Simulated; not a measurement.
# C₂H₁₁FN₂OSiZr: one molecule under many settings, part 2 of 2

Gaussian basis; the settings change from run to run.

## (9) B2PLYP/x2c-TZVPPall

Options: finite nuclei, a point charge of -1.00 e beside it.

in.yaml

```yaml
crystal:
  periodic: [false, false, false]
  atoms:
    - {symbol: C, position_ang: [1.493898, 0.277654, 1.936809]}
    - {symbol: N, position_ang: [0.977900, 0.486193, 0.609852]}
    - {symbol: C, position_ang: [1.984269, 0.347094, -0.417597]}
    - {symbol: Zr, position_ang: [-0.862378, 0.905959, -0.114181]}
    - {symbol: N, position_ang: [-2.118604, 1.079281, 1.475185]}
    - {symbol: F, position_ang: [-0.722987, 2.552641, -1.107504]}
    - {symbol: O, position_ang: [-1.395190, -0.591739, -1.255952]}
    - {symbol: Si, position_ang: [-1.477904, -1.919952, -2.197929]}
    - {symbol: H, position_ang: [2.289936, 0.997513, 2.177441]}
    - {symbol: H, position_ang: [0.699099, 0.392861, 2.675499]}
    - {symbol: H, position_ang: [1.921472, -0.729466, 2.050469]}
    - {symbol: H, position_ang: [2.798248, 1.075147, -0.294171]}
    - {symbol: H, position_ang: [2.426793, -0.659162, -0.424692]}
    - {symbol: H, position_ang: [1.559859, 0.514799, -1.417262]}
    - {symbol: H, position_ang: [-2.715635, 0.348793, 1.839602]}
    - {symbol: H, position_ang: [-2.349049, 1.943172, 1.948766]}
    - {symbol: H, position_ang: [-0.201985, -2.105751, -2.942569]}
    - {symbol: H, position_ang: [-2.587739, -1.787108, -3.178627]}
    - {symbol: H, position_ang: [-1.720001, -3.127918, -1.363138]}
basis:
  gaussian: {orbitals: x2c-TZVPPall, nuclear_model: gaussian, point_charges: [{charge: -1.00, position_ang: [7.087, -0.030, -0.419]}]}
hamiltonian: {xc: {name: B2PLYP}}
output: {forces: true}
```

Launch:

```bash
dft run in.yaml --threads 4 --pin off --events-out ev --progress --plain --max-ram 41984MiB --backend cuda --devices 0, --max-vram 37GiB
```

Log, shortened:

```text
Functional definition: B2PLYP
  name "B2PLYP"
  cite "Grimme, J. Chem. Phys. 124, 034108 (2006) doi:10.1063/1.2148954"
  cite "Becke, Phys. Rev. A 38, 3098 (1988) doi:10.1103/PhysRevA.38.3098"
  cite "Lee, Yang & Parr, Phys. Rev. B 37, 785 (1988) doi:10.1103/PhysRevB.37.785"
[...]
2824 factors; integrals over basis functions are off by at most 1.1e-3 eV
[...]
mean field -115788.71685856 eV, -4255.1568601409 hartree, gradient 7.3e-6 eV, S^2 0.000000; 0 other end points of the search recorded, 0 dependent functions left out
25 core orbitals not correlated: weight in the atoms' cores, before any rotation towards them, 1.000 or more for the frozen orbitals, at most 0.000 for the correlated occupied ones
reference -115788.71712386 eV, -4255.1568698903 hartree; 29, 29 occupied and 407, 407 virtual orbitals, 2824 factors
second order -58.11660099 eV of doubles, -0.00000000 eV of singles
[...]
Atom 9 at     0.699099     0.392861     2.675499 Å, force     0.047242    -0.008015    -0.061195 eV/Å
Atom 10 at     1.921472    -0.729466     2.050469 Å, force    -0.025051     0.142764    -0.038595 eV/Å
Atom 11 at     2.798248     1.075147    -0.294171 Å, force    -0.101419    -0.179842    -0.016073 eV/Å
Atom 12 at     2.426793    -0.659162    -0.424692 Å, force    -0.032906     0.186538     0.020119 eV/Å
Atom 13 at     1.559859     0.514799    -1.417262 Å, force    -0.014257    -0.001063     0.077382 eV/Å
Atom 14 at    -2.715635     0.348793     1.839602 Å, force     0.005391     0.025436     0.029807 eV/Å
Atom 15 at    -2.349049     1.943172     1.948766 Å, force    -0.001650    -0.028473     0.024752 eV/Å
Atom 16 at    -0.201985    -2.105751    -2.942569 Å, force    -0.195461    -0.004483     0.070439 eV/Å
Atom 17 at    -2.587739    -1.787108    -3.178627 Å, force     0.081764    -0.034871     0.090098 eV/Å
Atom 18 at    -1.720001    -3.127918    -1.363138 Å, force    -0.010958     0.109823    -0.106034 eV/Å
Dipole moment:     0.412408    -0.178174     0.434578 e Å
```

It took 7 s on 1 × H100 (card shared with other runs) with 4 threads, shared host; peak host memory 3.2 GiB.

Largest force 0.690 eV/Å, dipole 3.00 D.

## (10) BHLYP/def2-mTZVPP

Options: density fitting with def2-universal-jkfit, a point charge of 0.50 e beside it, D3(BJ) dispersion.

Edit in.yaml of step 9 so:

```diff
@@ -23,4 +23,3 @@
 basis:
-  gaussian: {orbitals: x2c-TZVPPall, nuclear_model: gaussian, point_charges: [{charge: -1.00, position_ang: [7.087, -0.030, -0.419]}]}
-hamiltonian: {xc: {name: B2PLYP}}
-output: {forces: true}
+  gaussian: {orbitals: def2-mTZVPP, fitting: {mean_field: def2-universal-jkfit}, point_charges: [{charge: 0.50, position_ang: [6.384, -0.116, -0.293]}]}
+hamiltonian: {xc: {name: BHLYP}, dispersion: d3bj}
```

Launch:

```bash
dft run in.yaml --threads 4 --pin off --events-out ev --progress --plain --max-ram 41984MiB --backend cpu
```

Log:

```text
Functional definition: BHLYP
  name "BHLYP"
  cite "Becke, J. Chem. Phys. 98, 1372 (1993) doi:10.1063/1.464304"
  cite "Becke, Phys. Rev. A 38, 3098 (1988) doi:10.1103/PhysRevA.38.3098"
  cite "Lee, Yang & Parr, Phys. Rev. B 37, 785 (1988) doi:10.1103/PhysRevB.37.785"
  parameter a = 0.5
  exchange = (1 - a)*b88_x + a*exact_x
  correlation = lyp_c
1039 factors; integrals over basis functions are off by at most 1.6e0 eV
mean field evaluation 1: about -19141.3803 eV, gradient 9.7e1 eV
mean field evaluation 2: about -19121.1082 eV, gradient 1.4e2 eV
mean field evaluation 4: about -19158.3644 eV, gradient 4.1e0 eV
mean field evaluation 8: about -19158.3982 eV, gradient 3.1e-1 eV
mean field evaluation 16: about -19158.3985 eV, gradient 1.6e-4 eV
mean field -19158.39845139 eV, -704.0581570599 hartree, gradient 5.9e-5 eV, S^2 0.000000; 0 other end points of the search recorded, 0 dependent functions left out
reference -19158.39872009 eV, -704.0581669344 hartree; 40, 40 occupied and 209, 209 virtual orbitals, 1039 factors
Total energy: -19159.09401631 eV, -704.0837185989 hartree
```

It took 3.8 s on 4 threads, shared host.

## (11) The runs in one table

```
              level  charge  multiplicity               geometry  functions  energy (eV)     time
   PBE/x2c-TZVPPall       0             1                relaxed        461  -115802.334    3.5 s
   B2PLYP/def2-TZVP       0             1                relaxed        329   -19153.790     40 s
  revPBE/def2-mTZVP       0             1                relaxed        207   -19161.670    2.6 s
    PBE0/def2-TZVPD       0             1                relaxed        410   -19152.721    2.8 s
  wB97M-V/def2-SVPD       1             2                relaxed        272   -19137.679  3.8 min
   HSE06/cc-pVTZ-DK       0             1                 shaken        445  -115793.996      3 s
      B97/def2-SVPD      -1             2                relaxed        272   -19147.600     57 s
B2PLYP/x2c-TZVPPall       0             1  relaxed, point charge        461  -115804.409      7 s
  BHLYP/def2-mTZVPP       0             1  relaxed, point charge        249   -19159.094    3.8 s
```

## (12) What came out

What follows sums up all 2 parts.

```
                                         quantity                       value
                                             runs                           9
                                         quickest    revPBE/def2-mTZVP, 2.6 s
                                          slowest  wB97M-V/def2-SVPD, 3.8 min
spread of total energies, same state and geometry                  96649.6 eV
                  dipole, same state and geometry              2.26 to 2.31 D
```

What this shows: Run time spans a factor of 89, from revPBE/def2-mTZVP to wB97M-V/def2-SVPD. The jobs differ in tasks and options as well as level. Total energies at one charge and spin differ by 96650 eV between levels, so only differences within one level mean anything. Some of these runs are scalar-relativistic and others not, which shifts the totals of all-electron atoms past neon by eV; core potentials, where a basis has them, take the core out of the total altogether. At the PBE0-D4/def2-TZVP geometry and in the same state, runs without warnings or point charges leave forces up to 0.40 eV/Å (B2PLYP/def2-TZVP). At that geometry and state the dipole changes by 3 % between the lowest and highest value.

Hardware used for the timed runs behind this: 4 threads (processor not recorded), plus one NVIDIA H100 GPU for 4 of the runs. Some GPUs were shared with other jobs. The program was a development build.
